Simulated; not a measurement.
# CrAuS2: single point with PBE

Crystal: CrAuS2.

```
Au Cr S
1.0
     1.77062    1.02227    7.10803
    -1.77062    1.02227    7.10803
     0.00000   -2.04454    7.10803
Au Cr S
1 1 2
Direct
  0.00000 0.00000 0.00000
  0.50000 0.50000 0.50000
  0.10768 0.10768 0.10768
  0.89232 0.89232 0.89232
```

The cell comes from a database or a generator and needn't be the stable form of this composition.

- Program: an electronic-structure code
- Task: single point
- Functional: PBE
- Potentials or basis: built-in PAW
- Cutoff: 420 eV (not typed: the program's choice for these potentials)
- k mesh: 9 × 9 × 9
- Occupations: gaussian, width 0.013 eV
- Spin: collinear spin, ferromagnetic start
- Starting moments: [0.0, 3.0, 0.0, 0.0] μB

| Property | Result |
| --- | --- |
| Pressure | 0.8 GPa |
| Largest force | 0.253 eV/Å |
| Band gap on the k mesh | 0.64 eV, indirect (least direct gap 1.21 eV) |
| Net moment | 3.00 μB per cell |
| Absolute moment | 3.26 μB per cell |
| Site moments | Au -0.00; Cr +2.66; S -0.04 μB |

Forces in eV/Å, atoms in the order of the input:
```
Au   0.000  0.000  0.000
Cr   0.000  0.000  0.000
S    0.000  0.000  0.253
S    0.000  0.000 -0.253
```

Stress tensor (GPa, compression positive):
```
0.33 0.00 0.00
0.00 0.33 0.00
0.00 0.00 1.66
```

Levels at points of the mesh, in eV from the valence-band top:
Spin up:
```
           k point  band 20  band 21  band 22  band 23  band 24  band 25  band 26  band 27  band 28  band 29
(0.00, 0.00, 0.00)    -1.54    -1.32    -1.32    -0.77    -0.77     2.69     2.69     2.94     5.05     7.41
```
Spin down:
```csv
k point,band 19,band 20,band 21,band 22,band 23,band 24
"(0.00, 0.00, 0.00)",-2.10,-0.79,-0.79,0.64,1.31,1.31
```

Wall time 9.7 s on 2 threads of Intel(R) Xeon(R) Platinum 8488C (Sapphire Rapids) (shared host), peak memory 0.63 GiB.

Caveat: odd divisions of the mesh miss points on the zone boundary, where band edges often lie, so the gap on the mesh can be too wide; spin-orbit coupling is left out, which moves the levels of the heavy elements; a cell with one magnetic atom can't hold antiferromagnetic order, which such compounds often take. A k mesh can miss the band edges.
